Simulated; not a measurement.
# TaP: what SCF settings change

Wanted: the cost and the effect of other mixers, smearings and limits on one cell of TaP. We look at TaP: the deposited crystal structure (space group I4_1/amd), with 4 atoms per cell. Source: COD entry 9008974, which need not be the ambient phase.

Program: an electronic-structure code. Level of theory: DFT PBE, PAW, plane waves, scalar-relativistic. These are calculated values, not measurements.

1 further run of the same task is left out (for a known fault of the program).

**1. The starting structure**

It takes space group I4_1/amd (No. 141, tetragonal). Conventional cell: a = 3.330 Å, b = 3.330 Å, c = 11.390 Å, α = 90.00°, β = 90.00°, γ = 90.00°. Ta (site symmetry -4m2) has 4 P at 2.35 Å as nearest neighbours. P (site symmetry -4m2) is surrounded by 4 Ta at 2.35 Å.

As a file:

```
Ta P
1.0
    -1.66500    1.66500    5.69500
     1.66500   -1.66500    5.69500
     1.66500    1.66500   -5.69500
Ta P
2 2
Direct
  0.00000 0.00000 0.00000
  0.75000 0.25000 0.50000
  0.50000 0.50000 0.00000
  0.25000 0.75000 0.50000
```

Atoms are counted from 1 in the order of input.yaml (P4 and so on).

After the default run come: linear mixing, β 1.0, Kerker; Broyden, β 0.3, history 8, no preconditioner; Broyden, β 0.7, history 8, no preconditioner; Broyden, β 0.7, preconditioner LDOS; Broyden, β 0.3, preconditioner Kerker; Broyden, β 0.3, preconditioner Kerker scaled by the density of states; MSR1 mixing, preconditioner Resta.

The search for lower states is off throughout, and inputs that name a mixer don't switch to direct minimisation unless they say so. Spin polarisation is off.

**2. Default SCF settings**

input.yaml reads:

```yaml
crystal:
  lattice:
    - [-1.665, 1.665, 5.695]
    - [1.665, -1.665, 5.695]
    - [1.665, 1.665, -5.695]
  atoms:
    - { symbol: Ta, position: [0.0, 0.0, 0.0] }
    - { symbol: Ta, position: [0.75, 0.25, 0.5] }
    - { symbol: P, position: [0.5, 0.5, 0.0] }
    - { symbol: P, position: [0.25, 0.75, 0.5] }
hamiltonian:
  xc: pbe
  pseudopotentials: { kind: paw }
basis:
  ecutwfc: 420
kpoints:
  mp_grid: { grid: [6, 6, 8] }
scf:
  occupations: { method: fermi_dirac, width: 0.1 }
  lower_state_search: "off"
output:
  forces: true
  stress: true
```

Command:

```console
$ dft run input.yaml --threads 2 --pin off --max-ram 5120MiB --backend cpu --events-out ev --progress --plain --runs-dir out
```

Output:

```text
Warning: crystal.symmetry: narrowed to the stabiliser of the k-point mesh — unitary ops 16 → 4; excluded 12 operations that carry a point of the 6×6×8 mesh (shift [0, 0, 0]) off the mesh (the run samples exactly the mesh kpoints.mp_grid names, as under crystal.symmetry.detect: false, and its converged state has the mesh's symmetry, not the crystal's; ε∞, the Born charges and the force constants of a linear response (`dielectric:` by the response, `phonons.method: dfpt`) are averaged over those of the crystal's operations that the state keeps within a tolerance, where `mesh_tensors`, `unaveraged_element` or `gamma_mean_max_change_ev_ang2` stands beside them; a row that `dielectric.field_direction` solves alone is averaged likewise, with nothing beside; a Γ-centred mesh of equal divisions is mapped onto itself by every operation and keeps the whole group, as does a half-shifted one under kpoints.further_shifts: images)
basis.fft_grid_basis auto: the FFT boxes are laid along the combinations [[1, 0, 1], [0, 1, 1], [0, 0, 1]] of the cell's own vectors, 3.330, 3.330 and 6.163 Å long. The dense box has 24×24×45 points. Along the cell's own vectors, as sized, it would have 45×45×45, 3.52 times as many. [...]
Engine: dft, aarch64-unknown-linux-gnu
Pseudopotentials: kind: paw
Pseudopotential: Ta, paw, valence charge 13, recommended cutoff 420 eV (normal), Ta.paw
Pseudopotential: P, paw, valence charge 5, recommended cutoff 420 eV (normal), P.paw
Functional definition: PBE
  parameter kappa = 0.804
  parameter beta = 0.06672455060314922
  exchange = pbe_x(kappa = kappa, mu = beta*pi^2/3)
  correlation = pbe_c(beta = beta)
Crystal: 4 atoms, lattice volume = 63.151 Å³
Basis set: ecut = 420 eV, 1215 PW (Γ), FFT grids on a1+a3, a2+a3, a3, exchange–correlation on 48×48×90 points (8 copies of the dense FFT grid, shifted against one another)
Bands: 22, of which v1, the nominal top of the filled ones, is band 18 counted from 1 (17 counted from 0)
Symmetry: 4 space group operations
k-points: 89 of 288
Non-local potential: Ta, projectors of the file, l = 0: 3, l = 1: 2, l = 2: 2, l = 3: 1
Non-local potential: P, projectors of the file, l = 0: 2, l = 1: 2, l = 2: 2
PAW form: soft (Blöchl's): semilocal exchange-correlation on the pseudo side does not see the compensation charge
PAW one-centre angular grid: Ta, 590 points (default); XC on 64 Gauss nodes
PAW one-centre angular grid: P, 110 points (default); XC on 64 Gauss nodes
Initial density: superposition of atomic densities (neutral atoms: chi_scale 0, normalization atom), corrected by the library's trained network
Initial wavefunctions: pseudopotential atomic-orbital guess
Functional: x = pbe(κ = 0.804, μ = 0.2195149727645171), c = pbe(β = 0.06672455060314922)
SCF iter   1: F=—  HF=-21376.179682 eV  |F-HF|=—  |Δ(HF+E_count)|=         —  Δρ=3.87e-3  dr2=6.58e-3  ethr=1.77e-3  ⟨swp⟩=6.1  Hψ=21201  notcnv=0
automatic band count: the SCF goes on with 26 bands, as 22 were too few: the levels above may hold too much charge
preconditioner: auto → Kerker (q_TF=auto, 2.484 Å⁻¹)  [metal: Δε(μ)=0.020 eV  Ē_g=8.176 eV  σ=0.100 eV  W_gap=0.05  n_scr=12 (ndim 8)  ℏωp=20.9 eV  f_vac=0.000  D(μ)=2.18/eV (n_scr^D=12)]
SCF iter   2: F=—  HF=-21376.180385 eV  |F-HF|=—  |Δ(HF+E_count)|=   7.03e-4  Δρ=2.33e-3  dr2=2.39e-3  ethr=1.83e-5  ⟨swp⟩=1.7  Hψ=3250  notcnv=0
SCF iter   3: F=—  HF=-21376.180761 eV  |F-HF|=—  |Δ(HF+E_count)|=   3.76e-4  Δρ=2.41e-4  dr2=4.32e-5  ethr=6.63e-6  ⟨swp⟩=2.7  Hψ=3213  notcnv=0
SCF iter   4: F=—  HF=-21376.180747 eV  |F-HF|=—  |Δ(HF+E_count)|=   1.43e-5  Δρ=7.35e-5  dr2=2.15e-6  ethr=1.20e-7  ⟨swp⟩=2.4  Hψ=3666  notcnv=0
iter 5 did not close the SCF: its close was put off for the readings that it lacked (scf_convergence_deferred on its scf_iter line)
SCF iter   5: F=-21376.180748 eV  HF=-21376.180748 eV  |F-HF|=7.92e-9  |Δ(HF+E_count)|=   7.33e-7  Δρ=1.15e-5  dr2=5.85e-8  ethr=5.97e-9  ⟨swp⟩=2.8  Hψ=3473  notcnv=0
SCF iter   6: F=-21376.180748 eV  HF=-21376.180748 eV  |F-HF|=6.55e-11  |Δ(HF+E_count)|=   1.44e-8  Δρ=1.62e-6  dr2=1.33e-9  ethr=1.62e-10  ⟨swp⟩=2.1  Hψ=7784  notcnv=0
SCF 1 converged in 6 iterations: F = -21376.180748 eV  dr2 = 1.33e-9
SCF converged after 6 iterations
Free energy (F): -21376.180748 eV
Harris-Foulkes:  -21376.180748 eV  (|F-HF|=6.55e-11)
Internal energy: -21376.109216 eV  (E = F + TS)
E sigma→0 (E₀):  -21376.144982 eV
Entropy (-TS):   -0.071532 eV (-17.883 meV/atom)
Fermi energy:    16.285094 eV
--- Per-component energies (eV) ---
  E_band       = -209.346565
  E_kinetic    = 888.096664
  E_local      = -1453.682281  (includes V_loc(G=0)·N_el)
  E_nonlocal   = 99.761819
  E_hartree    = 518.710095
  E_xc         = -565.526267
  E_vxc        = -537.087802  (∫ρ·V_xc dr)
  E_paw        = -17934.058732  (= ΣΔE_a)
  E_vpaw       = -243.855321  (= ΣTr[D̂ρ^β])
  E_aug_tail   = 0.000301  (compensation charges beyond the density's cutoff)
  E_ewald      = -2929.410816
  E_smearing   = -0.071532  (= −TS)
  E_closure    = 0.000000  (closes the sum)
  Σ components = -21376.180748   (vs F -21376.180748, Δ=0.00e0)
--- Forces (eV/Å), atoms counted from 1 ---
  atom   1  Ta    -0.00328378     0.00328378    -0.00000000
  atom   2  Ta     0.00328378    -0.00328378     0.00000000
  atom   3  P      0.00323424    -0.00323424    -0.00000000
  atom   4  P     -0.00323424     0.00323424     0.00000000
  max |Σ_I F_I| component: 0.00e0 eV/Å
--- Stress (GPa, compression-positive) ---
       33.499497       0.229470      -0.115294
        0.229470      33.499497      -0.115294
       -0.115294      -0.115294     -10.999992
  P = ⅓ Tr σ = 18.6663 GPa (186.663 kbar)
```

Wall time 3.9 s (2 threads of Arm Neoverse V2, shared host); peak memory 0.4 GiB.

With the default settings (MSR1 mixing, preconditioner Kerker) the run converges in 6 iterations, with no gap on the k-mesh.

**3. Linear mixing, β 1.0, Kerker**

input.yaml: that of step 2 with these lines changed.

```diff
@@ -20,2 +20,5 @@
   lower_state_search: "off"
+  algorithm: density_mixing
+  max_iter: 30
+  mixing: { algorithm: anderson, ndim: 1, beta: 1.0, preconditioner: kerker }
 output:
```

Command:

```console
$ dft run input.yaml --threads 2 --pin off --max-ram 5120MiB --backend cpu --events-out ev --progress --plain --runs-dir out
```

Output:

```text
[... 24 lines as in an earlier run ...]
SCF iter   1: F=—  HF=-21376.179682 eV  |F-HF|=—  |Δ(HF+E_count)|=         —  Δρ=3.87e-3  dr2=6.58e-3  ethr=1.77e-3  ⟨swp⟩=6.1  Hψ=21201  notcnv=0
automatic band count: the SCF goes on with 26 bands, as 22 were too few: the levels above may hold too much charge
SCF iter   2: F=—  HF=-21376.180738 eV  |F-HF|=—  |Δ(HF+E_count)|=   1.06e-3  Δρ=9.52e-4  dr2=4.86e-4  ethr=1.83e-5  ⟨swp⟩=2.8  Hψ=4406  notcnv=0
SCF iter   3: F=—  HF=-21376.180760 eV  |F-HF|=—  |Δ(HF+E_count)|=   2.24e-5  Δρ=2.88e-4  dr2=5.15e-5  ethr=1.35e-6  ⟨swp⟩=2.4  Hψ=3195  notcnv=0
SCF iter   4: F=—  HF=-21376.180749 eV  |F-HF|=—  |Δ(HF+E_count)|=   1.11e-5  Δρ=9.75e-5  dr2=8.62e-6  ethr=1.43e-7  ⟨swp⟩=2.4  Hψ=3474  notcnv=0
SCF iter   5: F=—  HF=-21376.180748 eV  |F-HF|=—  |Δ(HF+E_count)|=   1.20e-6  Δρ=3.95e-5  dr2=1.23e-6  ethr=2.39e-8  ⟨swp⟩=2.0  Hψ=3187  notcnv=0
SCF iter   6: F=—  HF=-21376.180748 eV  |F-HF|=—  |Δ(HF+E_count)|=   2.39e-7  Δρ=1.55e-5  dr2=2.73e-7  ethr=3.43e-9  ⟨swp⟩=2.0  Hψ=3221  notcnv=0
SCF iter   7: F=-21376.180748 eV  HF=-21376.180748 eV  |F-HF|=4.11e-8  |Δ(HF+E_count)|=   5.35e-8  Δρ=7.30e-6  dr2=4.86e-8  ethr=2.78e-10  ⟨swp⟩=4.6  Hψ=6977  notcnv=0
SCF 1 converged in 7 iterations: F = -21376.180748 eV  dr2 = 4.86e-8
SCF converged after 7 iterations
Stability not checked: this state was not tested for a lower state beside it, because the mixer in use, unlike msr1, does not test its closes by its own steps (another_mixer; see scf.mixing.algorithm and scf.lower_state_search)
Free energy (F): -21376.180748 eV
Harris-Foulkes:  -21376.180748 eV  (|F-HF|=4.11e-8)
Internal energy: -21376.109216 eV  (E = F + TS)
E sigma→0 (E₀):  -21376.144982 eV
Entropy (-TS):   -0.071532 eV (-17.883 meV/atom)
Fermi energy:    16.285120 eV
[... 26 lines left out: energy terms, forces, stress ...]
```

Run time: 4.1 s. Hardware: 2 threads of Arm Neoverse V2, shared host; peak memory 0.39 GiB.

It takes 7 iterations (default 6). Against the default run: the same free energy.

**4. Broyden, β 0.3, history 8, no preconditioner**

input.yaml: that of step 3 with these lines changed.

```diff
@@ -22,3 +22,3 @@
   max_iter: 30
-  mixing: { algorithm: anderson, ndim: 1, beta: 1.0, preconditioner: kerker }
+  mixing: { algorithm: broyden, ndim: 8, beta: 0.3, preconditioner: none }
 output:
```

Command:

```console
$ dft run input.yaml --threads 2 --pin off --max-ram 5120MiB --backend cpu --events-out ev --progress --plain --runs-dir out
```

Output:

```text
[... 24 lines as in an earlier run ...]
SCF iter   1: F=—  HF=-21376.179675 eV  |F-HF|=—  |Δ(HF+E_count)|=         —  Δρ=3.87e-3  dr2=6.58e-3  ethr=1.77e-3  ⟨swp⟩=6.1  Hψ=21201  notcnv=0
automatic band count: the SCF goes on with 26 bands, as 22 were too few: the levels above may hold too much charge
SCF iter   2: F=—  HF=-21376.179779 eV  |F-HF|=—  |Δ(HF+E_count)|=   1.04e-4  Δρ=2.54e-3  dr2=2.16e-3  ethr=1.83e-5  ⟨swp⟩=2.1  Hψ=3489  notcnv=0  κ⁻¹=1.0e0(r=1)
SCF iter   3: F=—  HF=-21376.180522 eV  |F-HF|=—  |Δ(HF+E_count)|=   7.43e-4  Δρ=9.87e-4  dr2=2.20e-4  ethr=6.01e-6  ⟨swp⟩=2.8  Hψ=3305  notcnv=0  κ⁻¹=3.8e-2(r=2)
SCF iter   4: F=—  HF=-21376.180721 eV  |F-HF|=—  |Δ(HF+E_count)|=   1.99e-4  Δρ=3.79e-4  dr2=4.08e-5  ethr=6.11e-7  ⟨swp⟩=1.1  Hψ=2410  notcnv=0  κ⁻¹=1.3e-2(r=3)
SCF iter   5: F=—  HF=-21376.180748 eV  |F-HF|=—  |Δ(HF+E_count)|=   2.64e-5  Δρ=3.90e-5  dr2=9.65e-7  ethr=1.13e-7  ⟨swp⟩=2.5  Hψ=3262  notcnv=0  κ⁻¹=9.3e-5(r=4)
SCF iter   6: F=—  HF=-21376.180748 eV  |F-HF|=—  |Δ(HF+E_count)|=   2.43e-7  Δρ=1.85e-5  dr2=1.09e-7  ethr=2.68e-9  ⟨swp⟩=2.3  Hψ=3305  notcnv=0  κ⁻¹=1.6e-5(r=5)
SCF iter   7: F=-21376.180748 eV  HF=-21376.180748 eV  |F-HF|=3.44e-9  |Δ(HF+E_count)|=   6.57e-9  Δρ=3.43e-6  dr2=6.56e-9  ethr=2.78e-10  ⟨swp⟩=4.0  Hψ=6846  notcnv=0
SCF 1 converged in 7 iterations: F = -21376.180748 eV  dr2 = 6.56e-9
SCF converged after 7 iterations
[... 1 line as in an earlier run ...]
Free energy (F): -21376.180748 eV
Harris-Foulkes:  -21376.180748 eV  (|F-HF|=3.44e-9)
Internal energy: -21376.109216 eV  (E = F + TS)
E sigma→0 (E₀):  -21376.144982 eV
Entropy (-TS):   -0.071531 eV (-17.883 meV/atom)
Fermi energy:    16.285099 eV
[... 26 lines left out: energy terms, forces, stress ...]
```

Run time: 4 s. Hardware: 2 threads of Arm Neoverse V2, shared host; peak memory 0.39 GiB.

It takes 7 iterations (default 6). Against the default run: the same free energy.

**5. Broyden, β 0.7, history 8, no preconditioner**

input.yaml: that of step 4 with these lines changed.

```diff
@@ -22,3 +22,3 @@
   max_iter: 30
-  mixing: { algorithm: broyden, ndim: 8, beta: 0.3, preconditioner: none }
+  mixing: { algorithm: broyden, ndim: 8, beta: 0.7, preconditioner: none }
 output:
```

Command:

```console
$ dft run input.yaml --threads 2 --pin off --max-ram 5120MiB --backend cpu --events-out ev --progress --plain --runs-dir out
```

Output:

```text
[... 24 lines as in an earlier run ...]
SCF iter   1: F=—  HF=-21376.179675 eV  |F-HF|=—  |Δ(HF+E_count)|=         —  Δρ=3.87e-3  dr2=6.58e-3  ethr=1.77e-3  ⟨swp⟩=6.1  Hψ=21201  notcnv=0
automatic band count: the SCF goes on with 26 bands, as 22 were too few: the levels above may hold too much charge
SCF iter   2: F=—  HF=-21376.180562 eV  |F-HF|=—  |Δ(HF+E_count)|=   8.87e-4  Δρ=1.24e-3  dr2=5.36e-4  ethr=1.83e-5  ⟨swp⟩=2.2  Hψ=4129  notcnv=0  κ⁻¹=1.0e0(r=1)
SCF iter   3: F=—  HF=-21376.180748 eV  |F-HF|=—  |Δ(HF+E_count)|=   1.86e-4  Δρ=5.46e-4  dr2=1.98e-4  ethr=1.49e-6  ⟨swp⟩=2.3  Hψ=3819  notcnv=0  κ⁻¹=9.4e-2(r=2)
SCF iter   4: F=—  HF=-21376.180759 eV  |F-HF|=—  |Δ(HF+E_count)|=   1.12e-5  Δρ=2.96e-4  dr2=8.15e-5  ethr=5.49e-7  ⟨swp⟩=2.0  Hψ=3216  notcnv=0  κ⁻¹=2.1e-2(r=3)
SCF iter   5: F=—  HF=-21376.180748 eV  |F-HF|=—  |Δ(HF+E_count)|=   1.19e-5  Δρ=1.34e-5  dr2=5.01e-8  ethr=2.78e-10  ⟨swp⟩=4.6  Hψ=10039  notcnv=0  κ⁻¹=1.2e-4(r=4)
SCF iter   6: F=-21376.180748 eV  HF=-21376.180748 eV  |F-HF|=4.73e-10  |Δ(HF+E_count)|=   3.56e-9  Δρ=3.22e-6  dr2=2.74e-9  ethr=1.39e-10  ⟨swp⟩=2.0  Hψ=7455  notcnv=0
SCF 1 converged in 6 iterations: F = -21376.180748 eV  dr2 = 2.74e-9
SCF converged after 6 iterations
[... 1 line as in an earlier run ...]
Free energy (F): -21376.180748 eV
Harris-Foulkes:  -21376.180748 eV  (|F-HF|=4.73e-10)
Internal energy: -21376.109216 eV  (E = F + TS)
E sigma→0 (E₀):  -21376.144982 eV
Entropy (-TS):   -0.071532 eV (-17.883 meV/atom)
Fermi energy:    16.285090 eV
[... 26 lines left out: energy terms, forces, stress ...]
```

Run time: 4.4 s. Hardware: 2 threads of Arm Neoverse V2, shared host; peak memory 0.39 GiB.

The count stays at 6. Against the default run: the same free energy.

(Part 1 of 2 ends here.)
